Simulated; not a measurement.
# FGeH₃SSi: one molecule under many settings

Aim: run FGeH₃SSi under a spread of inputs, and see what each costs and gives.

Computed with an electronic-structure code, Gaussian basis. Level: the settings change from run to run.

## (1) The molecule

The geometry comes from an earlier relaxation with PBE0-D4 in a triple-zeta def2 set; it is a stationary point, not always the lowest conformer.

SMILES `F[SiH]1[S][GeH2]1`, 7 atoms, charge 0, spin multiplicity 1.

Atoms are counted from 1 here; the program's logs count them from 0.

Bond lengths: F1–Si2 1.594 Å, Si2–S3 2.093 Å, Si2–Ge4 2.290 Å, Si2–H5 1.476 Å, S3–Ge4 2.310 Å, Ge4–H6 1.531 Å, Ge4–H7 1.532 Å. Angles: F1–Si2–S3 117.6°, F1–Si2–Ge4 120.3°, F1–Si2–H5 106.6°, S3–Si2–Ge4 63.4°, S3–Si2–H5 118.6°, Ge4–Si2–H5 125.0°, Si2–S3–Ge4 62.5°, Si2–Ge4–S3 54.1°, Si2–Ge4–H6 122.4°, Si2–Ge4–H7 124.7°, S3–Ge4–H6 110.3°, S3–Ge4–H7 110.9°, H6–Ge4–H7 112.7°.

## (2) r2SCAN50/def2-TZVP

This run has the search for lower states set to off.

in.yaml reads:

```yaml
crystal:
  periodic: [false, false, false]
  atoms:
    - {symbol: F, position_ang: [-0.454340, -1.649691, 1.656347]}
    - {symbol: Si, position_ang: [0.242124, -1.056271, 0.351436]}
    - {symbol: S, position_ang: [-0.979817, -0.639132, -1.296453]}
    - {symbol: Ge, position_ang: [-0.021064, 1.151859, -0.196680]}
    - {symbol: H, position_ang: [1.473917, -1.840495, 0.137370]}
    - {symbol: H, position_ang: [-1.105093, 2.030187, 0.434305]}
    - {symbol: H, position_ang: [0.905573, 1.935442, -1.131925]}
basis:
  gaussian: {orbitals: def2-TZVP}
hamiltonian: {xc: {name: r2SCAN50}}
scf: {lower_state_search: off}
output: {forces: true}
```

The run is started by

```bash
> dft run in.yaml --threads 2 --pin off --events-out ev --progress --plain --max-ram 4352MiB
```

What it wrote, shortened:

```text
Functional definition: r2SCAN50
  name "r2SCAN50"
  cite "Bursch, Neugebauer, Ehlert & Grimme, J. Chem. Phys. 156, 134105 (2022) doi:10.1063/5.0086040"
  cite "Furness, Kaplan, Ning, Perdew & Sun, J. Phys. Chem. Lett. 11, 8208 (2020) doi:10.1021/acs.jpclett.0c02405"
  cite "Furness, Kaplan, Ning, Perdew & Sun, J. Phys. Chem. Lett. 11, 9248 (2020) doi:10.1021/acs.jpclett.0c03077"
  parent r2scan
[...]
1339 factors; their error is unknown
[...]
mean field -77996.42680100 eV, -2866.3158170597 hartree, gradient 4.0e-6 eV, S^2 0.000000; 0 other end points of the search recorded, 0 dependent functions left out
[...]
reference -77996.42680756 eV, -2866.3158173011 hartree; 37, 37 occupied and 134, 134 virtual orbitals, 1339 factors
Total energy: -77996.42680756 eV, -2866.3158173011 hartree
Atom 0 at    -0.454340    -1.649691     1.656347 Å, force     0.324990     0.292741    -0.630780 eV/Å
Atom 1 at     0.242124    -1.056271     0.351436 Å, force    -0.271821    -0.185026     0.304209 eV/Å
Atom 2 at    -0.979817    -0.639132    -1.296453 Å, force     0.257207     0.121171     0.345937 eV/Å
Atom 3 at    -0.021064     1.151859    -0.196680 Å, force    -0.126810    -0.103627    -0.128084 eV/Å
Atom 4 at     1.473917    -1.840495     0.137370 Å, force    -0.225534     0.144506     0.042761 eV/Å
Atom 5 at    -1.105093     2.030187     0.434305 Å, force     0.178121    -0.138945    -0.093502 eV/Å
Atom 6 at     0.905573     1.935442    -1.131925 Å, force    -0.136153    -0.130820     0.159460 eV/Å
Dipole moment:     0.326353     0.292399     0.040913 e Å
Checks for a lower state left out: stability, starts, cluster_reference, orbital_swaps, neighbouring_geometries, increment
```

It took 4.9 s on 2 threads of AMD EPYC 7B13, shared host; peak memory 0.47 GiB.

Largest force 0.768 eV/Å, dipole 2.11 D.

## (3) PBE0-DH/6-31G

This run has atoms shaken by 0.03 Å.

in.yaml reads:

```yaml
crystal:
  periodic: [false, false, false]
  atoms:
    - {symbol: F, position_ang: [-0.390539, -1.671908, 1.658543]}
    - {symbol: Si, position_ang: [0.314293, -1.056050, 0.335107]}
    - {symbol: S, position_ang: [-0.991591, -0.643843, -1.276070]}
    - {symbol: Ge, position_ang: [-0.062707, 1.154985, -0.207781]}
    - {symbol: H, position_ang: [1.497441, -1.883621, 0.156413]}
    - {symbol: H, position_ang: [-1.098281, 2.055285, 0.408224]}
    - {symbol: H, position_ang: [0.946510, 1.938154, -1.187121]}
basis:
  gaussian: {orbitals: 6-31G}
hamiltonian: {xc: {name: PBE0-DH}}
```

Launched as before.

What it wrote, shortened:

```text
Functional definition: PBE0-DH
  name "PBE0-DH"
  cite "Brémond & Adamo, J. Chem. Phys. 135, 024106 (2011) doi:10.1063/1.3604569"
  cite "Perdew, Burke & Ernzerhof, Phys. Rev. Lett. 77, 3865 (1996) doi:10.1103/PhysRevLett.77.3865"
[...]
701 factors; integrals over basis functions are off by at most 4.2e-4 eV
[...]
mean field -77961.39459390 eV, -2865.0284071944 hartree, gradient 7.6e-7 eV, S^2 0.000000; 0 other end points of the search recorded, 0 dependent functions left out
20 core orbitals not correlated: weight in the atoms' cores, before any rotation towards them, 1.000 or more for the frozen orbitals, at most 0.000 for the correlated occupied ones
reference -77961.39461445 eV, -2865.0284079497 hartree; 17, 17 occupied and 33, 33 virtual orbitals, 701 factors
second order -14.74870566 eV of doubles, -0.00000000 eV of singles
Total energy: -77963.23820265 eV, -2865.0961585667 hartree
```

It took 1.9 s on 2 threads of AMD EPYC 7B13, shared host.

## (4) PBE0-DH/def2-SVPD

in.yaml reads:

```yaml
crystal:
  periodic: [false, false, false]
  atoms:
    - {symbol: F, position_ang: [-0.454340, -1.649691, 1.656347]}
    - {symbol: Si, position_ang: [0.242124, -1.056271, 0.351436]}
    - {symbol: S, position_ang: [-0.979817, -0.639132, -1.296453]}
    - {symbol: Ge, position_ang: [-0.021064, 1.151859, -0.196680]}
    - {symbol: H, position_ang: [1.473917, -1.840495, 0.137370]}
    - {symbol: H, position_ang: [-1.105093, 2.030187, 0.434305]}
    - {symbol: H, position_ang: [0.905573, 1.935442, -1.131925]}
basis:
  gaussian: {orbitals: def2-SVPD}
hamiltonian: {xc: {name: PBE0-DH}}
output: {forces: true}
```

Same command.

What it wrote, shortened:

```text
Functional definition: PBE0-DH
  name "PBE0-DH"
  cite "Brémond & Adamo, J. Chem. Phys. 135, 024106 (2011) doi:10.1063/1.3604569"
  cite "Perdew, Burke & Ernzerhof, Phys. Rev. Lett. 77, 3865 (1996) doi:10.1103/PhysRevLett.77.3865"
[...]
1299 factors; integrals over basis functions are off by at most 1.1e-3 eV
[...]
mean field -77960.46908271 eV, -2864.9943952857 hartree, gradient 4.5e-6 eV, S^2 0.000000; 0 other end points of the search recorded, 0 dependent functions left out
20 core orbitals not correlated: weight in the atoms' cores, before any rotation towards them, 1.000 or more for the frozen orbitals, at most 0.000 for the correlated occupied ones
reference -77960.46910835 eV, -2864.9943962279 hartree; 17, 17 occupied and 99, 99 virtual orbitals, 1299 factors
second order -22.35062424 eV of doubles, -0.00000000 eV of singles
[...]
Total energy: -77963.26293638 eV, -2865.0970675143 hartree
Atom 0 at    -0.454340    -1.649691     1.656347 Å, force    -0.532219    -0.426804     0.974276 eV/Å
Atom 1 at     0.242124    -1.056271     0.351436 Å, force     0.710696     0.372907    -0.791100 eV/Å
Atom 2 at    -0.979817    -0.639132    -1.296453 Å, force    -0.174401    -0.006571    -0.218829 eV/Å
Atom 3 at    -0.021064     1.151859    -0.196680 Å, force    -0.027916     0.222374    -0.022375 eV/Å
Atom 4 at     1.473917    -1.840495     0.137370 Å, force    -0.015542     0.008711     0.001470 eV/Å
Atom 5 at    -1.105093     2.030187     0.434305 Å, force     0.099132    -0.087802    -0.036953 eV/Å
Atom 6 at     0.905573     1.935442    -1.131925 Å, force    -0.059752    -0.082814     0.093510 eV/Å
Dipole moment:     0.330315     0.313438     0.033351 e Å
```

It took 10 s on 2 threads of AMD EPYC 7B13, shared host; peak memory 0.51 GiB.

Largest force 1.189 eV/Å, dipole 2.19 D.

## (5) wB97/def2-TZVP

in.yaml: that of step 4 with these lines changed.

```diff
@@ -11,4 +11,4 @@
 basis:
-  gaussian: {orbitals: def2-SVPD}
-hamiltonian: {xc: {name: PBE0-DH}}
+  gaussian: {orbitals: def2-TZVP}
+hamiltonian: {xc: {name: wB97}}
 output: {forces: true}
```

Same command.

What it wrote, shortened:

```text
Functional definition: wB97
  name "wB97"
  cite "Chai & Head-Gordon, J. Chem. Phys. 128, 084106 (2008) doi:10.1063/1.2834918"
  cite "Becke, J. Chem. Phys. 107, 8554 (1997) doi:10.1063/1.475007"
[...]
  # The coefficients of nought are those of the uniform gas.
[...]
      + integral(e_c_pw_opposite_spin*poly(b97_u_opposite, 1, cos1, cos2, cos3, cos4))
1159 factors; their error is unknown
355 factors; integrals over basis functions are off by at most 1.6e-5 eV
[...]
mean field -78004.63075498 eV, -2866.6173068076 hartree, gradient 4.0e-5 eV, S^2 0.000000; 0 other end points of the search recorded, 0 dependent functions left out
[...]
reference -78004.63074491 eV, -2866.6173064378 hartree; 37, 37 occupied and 134, 134 virtual orbitals, 1159 factors
Total energy: -78004.63074491 eV, -2866.6173064378 hartree
Atom 0 at    -0.454340    -1.649691     1.656347 Å, force    -0.120202    -0.083384     0.214354 eV/Å
Atom 1 at     0.242124    -1.056271     0.351436 Å, force     0.060094     0.244028    -0.441056 eV/Å
Atom 2 at    -0.979817    -0.639132    -1.296453 Å, force     0.245116     0.173143     0.309843 eV/Å
Atom 3 at    -0.021064     1.151859    -0.196680 Å, force    -0.148150    -0.237679    -0.149279 eV/Å
Atom 4 at     1.473917    -1.840495     0.137370 Å, force    -0.078823     0.063903     0.008749 eV/Å
Atom 5 at    -1.105093     2.030187     0.434305 Å, force     0.118131    -0.081259    -0.049649 eV/Å
Atom 6 at     0.905573     1.935442    -1.131925 Å, force    -0.076165    -0.078751     0.107039 eV/Å
Dipole moment:     0.326781     0.291097     0.060697 e Å
```

Wall time 7.5 s (2 threads of AMD EPYC 7B13, shared host).

Largest force 0.508 eV/Å, dipole 2.12 D.

## (6) B97M-V/aug-pcseg-2

Options: atoms shaken by 0.15 Å.

in.yaml reads:

```yaml
crystal:
  periodic: [false, false, false]
  atoms:
    - {symbol: F, position_ang: [-0.137498, -1.405173, 1.536306]}
    - {symbol: Si, position_ang: [0.276088, -1.098189, 0.533219]}
    - {symbol: S, position_ang: [-1.010081, -0.605972, -1.412607]}
    - {symbol: Ge, position_ang: [-0.042634, 1.035122, -0.333385]}
    - {symbol: H, position_ang: [1.666684, -1.902559, -0.002881]}
    - {symbol: H, position_ang: [-1.064381, 2.076459, 0.522681]}
    - {symbol: H, position_ang: [0.914493, 2.018502, -1.336350]}
basis:
  gaussian: {orbitals: aug-pcseg-2}
hamiltonian: {xc: {name: B97M-V}}
output: {forces: true}
```

Same command.

What it wrote, shortened:

```text
Functional definition: B97M-V
  name "B97M-V"
  cite "Mardirossian & Head-Gordon, J. Chem. Phys. 142, 074111 (2015) doi:10.1063/1.4907719"
  cite "Becke, J. Chem. Phys. 107, 8554 (1997) doi:10.1063/1.475007"
  cite "Vydrov & Van Voorhis, J. Chem. Phys. 133, 244103 (2010) doi:10.1063/1.3521275"
  # Of w^i u^j: cxij and so on, Table III.
[...]
  gx(w, u) = cx00 + cx01*u + cx02*u^2 + (cx10 + cx11*u)*w
  gss(w, u) = css00 + css02*u^2 + css10*w + (css32*w^3 + css42*w^4)*u^2
  gos(w, u) = cos00 + cos01*u + cos03*u^3 + cos10*w + cos32*w^3*u^2
[...]
      + integral(e_c_pw_mod_opposite_spin*gos(b97_w_opposite, b97_u_opposite)) + vv10(b, c)
1471 factors; their error is unknown
[...]
mean field -77974.37315349 eV, -2865.5053604624 hartree, gradient 2.4e-5 eV, S^2 0.000000; 0 other end points of the search recorded, 0 dependent functions left out
[...]
reference -77974.37325834 eV, -2865.5053643154 hartree; 37, 37 occupied and 237, 237 virtual orbitals, 1471 factors
Total energy: -77974.37325834 eV, -2865.5053643154 hartree
Atom 0 at    -0.137498    -1.405173     1.536306 Å, force   -26.643846   -20.269205    63.825409 eV/Å
Atom 1 at     0.276088    -1.098189     0.533219 Å, force    27.811886    20.219177   -66.555882 eV/Å
Atom 2 at    -1.010081    -0.605972    -1.412607 Å, force     0.349722    -1.302343     1.373525 eV/Å
Atom 3 at    -0.042634     1.035122    -0.333385 Å, force     0.516979     2.673387     0.259476 eV/Å
Atom 4 at     1.666684    -1.902559    -0.002881 Å, force    -1.986035     0.783867     0.887664 eV/Å
Atom 5 at    -1.064381     2.076459     0.522681 Å, force     0.888736    -1.010252    -0.925581 eV/Å
Atom 6 at     0.914493     2.018502    -1.336350 Å, force    -0.937443    -1.094630     1.135390 eV/Å
Dipole moment:     0.162190    -0.231298     0.590630 e Å
```

It took 22 s on 2 threads of AMD EPYC 7B13, shared host; peak memory 0.54 GiB.

Largest force 74.913 eV/Å, dipole 3.14 D.

## (7) rPW86-PBE/6-31G*

This run has D3(BJ) dispersion, the search for lower states set to light.

in.yaml reads:

```yaml
crystal:
  periodic: [false, false, false]
  atoms:
    - {symbol: F, position_ang: [-0.454340, -1.649691, 1.656347]}
    - {symbol: Si, position_ang: [0.242124, -1.056271, 0.351436]}
    - {symbol: S, position_ang: [-0.979817, -0.639132, -1.296453]}
    - {symbol: Ge, position_ang: [-0.021064, 1.151859, -0.196680]}
    - {symbol: H, position_ang: [1.473917, -1.840495, 0.137370]}
    - {symbol: H, position_ang: [-1.105093, 2.030187, 0.434305]}
    - {symbol: H, position_ang: [0.905573, 1.935442, -1.131925]}
basis:
  gaussian: {orbitals: "6-31G*"}
hamiltonian: {xc: {name: rPW86-PBE}, dispersion: d3bj}
scf: {lower_state_search: light}
output: {forces: true}
```

Same command.

What it wrote, shortened:

```text
Functional definition: rPW86-PBE
  name "rPW86-PBE"
  cite "Murray, Lee & Langreth, J. Chem. Theory Comput. 5, 2754 (2009) doi:10.1021/ct900365q"
  cite "Perdew, Burke & Ernzerhof, Phys. Rev. Lett. 77, 3865 (1996) doi:10.1103/PhysRevLett.77.3865"
  parent pbe
[...]
1035 factors; their error is unknown
[...]
mean field -78034.52030419 eV, -2867.7157274813 hartree, gradient 4.0e-5 eV, S^2 0.000000; 0 other end points of the search recorded, 0 dependent functions left out
[...]
reference -78034.52041271 eV, -2867.7157314695 hartree; 37, 37 occupied and 57, 57 virtual orbitals, 1035 factors
Total energy: -78034.70441892 eV, -2867.7224935730 hartree
Atom 0 at    -0.454340    -1.649691     1.656347 Å, force    -0.528068    -0.481420     1.071305 eV/Å
Atom 1 at     0.242124    -1.056271     0.351436 Å, force     0.627674     0.144003    -0.434697 eV/Å
Atom 2 at    -0.979817    -0.639132    -1.296453 Å, force    -0.572115    -0.305556    -0.776045 eV/Å
Atom 3 at    -0.021064     1.151859    -0.196680 Å, force     0.286612     0.393044     0.319631 eV/Å
Atom 4 at     1.473917    -1.840495     0.137370 Å, force     0.249397    -0.131342    -0.056905 eV/Å
Atom 5 at    -1.105093     2.030187     0.434305 Å, force    -0.249755     0.197954     0.109369 eV/Å
Atom 6 at     0.905573     1.935442    -1.131925 Å, force     0.186253     0.183317    -0.232659 eV/Å
Dipole moment:     0.312698     0.231973     0.091801 e Å
```

Wall time 3.2 s (2 threads of AMD EPYC 7B13, shared host).

Largest force 1.288 eV/Å, dipole 1.92 D.

## (8) wB97/aug-cc-pVDZ

Options: atoms shaken by 0.15 Å.

in.yaml reads:

```yaml
crystal:
  periodic: [false, false, false]
  atoms:
    - {symbol: F, position_ang: [-0.351300, -1.512167, 1.680913]}
    - {symbol: Si, position_ang: [0.110852, -1.012303, 0.485372]}
    - {symbol: S, position_ang: [-0.921564, -0.469100, -1.484961]}
    - {symbol: Ge, position_ang: [0.122909, 1.207494, -0.141997]}
    - {symbol: H, position_ang: [1.346683, -1.886443, 0.046753]}
    - {symbol: H, position_ang: [-1.257039, 1.942504, 0.653940]}
    - {symbol: H, position_ang: [0.946828, 1.861884, -1.090012]}
basis:
  gaussian: {orbitals: aug-cc-pVDZ}
hamiltonian: {xc: {name: wB97}}
```

Launched as before.

What it wrote, shortened:

```text
Functional definition: wB97
  name "wB97"
  cite "Chai & Head-Gordon, J. Chem. Phys. 128, 084106 (2008) doi:10.1063/1.2834918"
  cite "Becke, J. Chem. Phys. 107, 8554 (1997) doi:10.1063/1.475007"
[...]
  # The coefficients of nought are those of the uniform gas.
[...]
      + integral(e_c_pw_opposite_spin*poly(b97_u_opposite, 1, cos1, cos2, cos3, cos4))
1482 factors; their error is unknown
626 factors; integrals over basis functions are off by at most 2.3e-5 eV
[...]
mean field -77999.05334649 eV, -2866.4123408264 hartree, gradient 8.9e-5 eV, S^2 0.000000; 0 other end points of the search recorded, 0 dependent functions left out
reference -77999.05332906 eV, -2866.4123401857 hartree; 37, 37 occupied and 103, 103 virtual orbitals, 1482 factors
Total energy: -77999.05332906 eV, -2866.4123401857 hartree
```

It took 7 s on 2 threads of AMD EPYC 7B13, shared host.

## (9) CAM-B3LYP/aug-cc-pVTZ

This run has charge -1, multiplicity 2.

in.yaml reads:

```yaml
crystal:
  periodic: [false, false, false]
  atoms:
    - {symbol: F, position_ang: [-0.454340, -1.649691, 1.656347]}
    - {symbol: Si, position_ang: [0.242124, -1.056271, 0.351436]}
    - {symbol: S, position_ang: [-0.979817, -0.639132, -1.296453]}
    - {symbol: Ge, position_ang: [-0.021064, 1.151859, -0.196680]}
    - {symbol: H, position_ang: [1.473917, -1.840495, 0.137370]}
    - {symbol: H, position_ang: [-1.105093, 2.030187, 0.434305]}
    - {symbol: H, position_ang: [0.905573, 1.935442, -1.131925]}
basis:
  gaussian: {orbitals: aug-cc-pVTZ}
total_charge: -1
magnetization: {spin_polarized: true, initial_magnetization: 1}
hamiltonian: {xc: {name: CAM-B3LYP}}
output: {forces: true}
```

Same command.

What it wrote, shortened:

```text
Functional definition: CAM-B3LYP
  name "CAM-B3LYP"
  cite "Yanai, Tew & Handy, Chem. Phys. Lett. 393, 51 (2004) doi:10.1016/j.cplett.2004.06.011"
  cite "Iikura, Tsuneda, Yanai & Hirao, J. Chem. Phys. 115, 3540 (2001) doi:10.1063/1.1383587"
  cite "Becke, Phys. Rev. A 38, 3098 (1988) doi:10.1103/PhysRevA.38.3098"
  cite "Lee, Yang & Parr, Phys. Rev. B 37, 785 (1988) doi:10.1103/PhysRevB.37.785"
  cite "Vosko, Wilk & Nusair, Can. J. Phys. 58, 1200 (1980) doi:10.1139/p80-159"
[...]
  # Exact exchange under (alpha + beta erf(omega r))/r, Becke's under what is left of 1/r.
[...]
1582 factors; their error is unknown
482 factors; integrals over basis functions are off by at most 3.3e-5 eV
[...]
mean field -78005.03000442 eV, -2866.6319789539 hartree, gradient 7.2e-7 eV, S^2 0.751177; 6 other end points of the search recorded, 0 dependent functions left out
[...]
reference -78005.03013321 eV, -2866.6319836871 hartree; 38, 37 occupied and 236, 237 virtual orbitals, 1582 factors
Total energy: -78005.03013321 eV, -2866.6319836871 hartree
Atom 0 at    -0.454340    -1.649691     1.656347 Å, force    -0.290615    -0.383322     0.576077 eV/Å
Atom 1 at     0.242124    -1.056271     0.351436 Å, force     0.296630     0.754096    -0.728341 eV/Å
Atom 2 at    -0.979817    -0.639132    -1.296453 Å, force    -0.691001    -1.532642    -0.787880 eV/Å
Atom 3 at    -0.021064     1.151859    -0.196680 Å, force     0.611784     1.237174     0.637087 eV/Å
Atom 4 at     1.473917    -1.840495     0.137370 Å, force    -0.052654    -0.073998     0.064077 eV/Å
Atom 5 at    -1.105093     2.030187     0.434305 Å, force     0.101975     0.029616     0.110858 eV/Å
Atom 6 at     0.905573     1.935442    -1.131925 Å, force     0.023881    -0.030924     0.128123 eV/Å
Dipole moment:    -0.551808    -1.278283    -0.345012 e Å
```

Wall time 3.6 min (2 threads of AMD EPYC 7B13, shared host); peak memory 1.4 GiB.

Largest force 1.857 eV/Å, ⟨S²⟩ 0.751.

## (10) PBE0/def2-SVPD

Set apart from the defaults: atoms shaken by 0.08 Å.

in.yaml reads:

```yaml
crystal:
  periodic: [false, false, false]
  atoms:
    - {symbol: F, position_ang: [-0.461947, -1.575115, 1.692251]}
    - {symbol: Si, position_ang: [0.235018, -0.980620, 0.444207]}
    - {symbol: S, position_ang: [-0.882817, -0.748604, -1.350657]}
    - {symbol: Ge, position_ang: [-0.109954, 1.221297, -0.225409]}
    - {symbol: H, position_ang: [1.454343, -1.866769, 0.127612]}
    - {symbol: H, position_ang: [-1.041985, 2.170285, 0.515186]}
    - {symbol: H, position_ang: [0.926266, 1.916587, -1.014792]}
basis:
  gaussian: {orbitals: def2-SVPD}
hamiltonian: {xc: {name: PBE0}}
```

The command is unchanged.

What it wrote:

```text
Functional definition: PBE0
  name "PBE0"
  cite "Adamo & Barone, J. Chem. Phys. 110, 6158 (1999) doi:10.1063/1.478522"
  cite "Perdew, Burke & Ernzerhof, Phys. Rev. Lett. 77, 3865 (1996) doi:10.1103/PhysRevLett.77.3865"
  parent pbe
  parameter a = 0.25
  parameter kappa = 0.804
  parameter beta = 0.06672455060314922
  exchange = (1 - a)*pbe_x(kappa = kappa, mu = beta*pi^2/3) + a*exact_x
  correlation = pbe_c(beta = beta)
1341 factors; their error is unknown
mean field evaluation 1: about -77964.8839 eV, gradient 3.5e1 eV
mean field evaluation 2: about -77961.9819 eV, gradient 5.3e1 eV
mean field evaluation 4: about -77966.9688 eV, gradient 1.2e0 eV
mean field evaluation 8: about -77966.9726 eV, gradient 2.4e-2 eV
mean field evaluation 16: about -77967.3193 eV, gradient 1.6e-5 eV
mean field -77967.31933478 eV, -2865.2461374058 hartree, gradient 1.6e-5 eV, S^2 0.000000; 0 other end points of the search recorded, 0 dependent functions left out
reference -77967.31937319 eV, -2865.2461388176 hartree; 37, 37 occupied and 99, 99 virtual orbitals, 1341 factors
Total energy: -77967.31937319 eV, -2865.2461388176 hartree
```

Run time: 2.4 s. Hardware: 2 threads of AMD EPYC 7B13, shared host.

## (11) All runs side by side

```tsv
level	charge	multiplicity	geometry	functions	energy (eV)	time
r2SCAN50/def2-TZVP	0	1	relaxed	171	-77996.427	4.9 s
PBE0-DH/6-31G	0	1	shaken	70	-77963.238	1.9 s
PBE0-DH/def2-SVPD	0	1	relaxed	136	-77963.263	10 s
wB97/def2-TZVP	0	1	relaxed	171	-78004.631	7.5 s
B97M-V/aug-pcseg-2	0	1	shaken	274	-77974.373	22 s
rPW86-PBE/6-31G*	0	1	relaxed	94	-78034.704	3.2 s
wB97/aug-cc-pVDZ	0	1	shaken	140	-77999.053	7 s
CAM-B3LYP/aug-cc-pVTZ	-1	2	relaxed	274	-78005.030	3.6 min
PBE0/def2-SVPD	0	1	shaken	136	-77967.319	2.4 s
```

## (12) Summary of results

| quantity | value |
| --- | --- |
| runs | 9 |
| quickest | PBE0-DH/6-31G, 1.9 s |
| slowest | CAM-B3LYP/aug-cc-pVTZ, 3.6 min |
| spread of total energies, same state and geometry | 71.4 eV |
| dipole, same state and geometry | 1.92 to 2.19 D |

Run time spans a factor of 112, from PBE0-DH/6-31G to CAM-B3LYP/aug-cc-pVTZ. The jobs differ in tasks and options as well as level. The totals spread over 71 eV; they can't be compared across methods or bases. At the PBE0-D4/def2-TZVP geometry and in the same state, runs without warnings or point charges leave forces up to 1.29 eV/Å (rPW86-PBE/6-31G*), against 74.9 eV/Å where the atoms were moved. At that geometry and state the dipole changes by 14 % between the lowest and highest value.
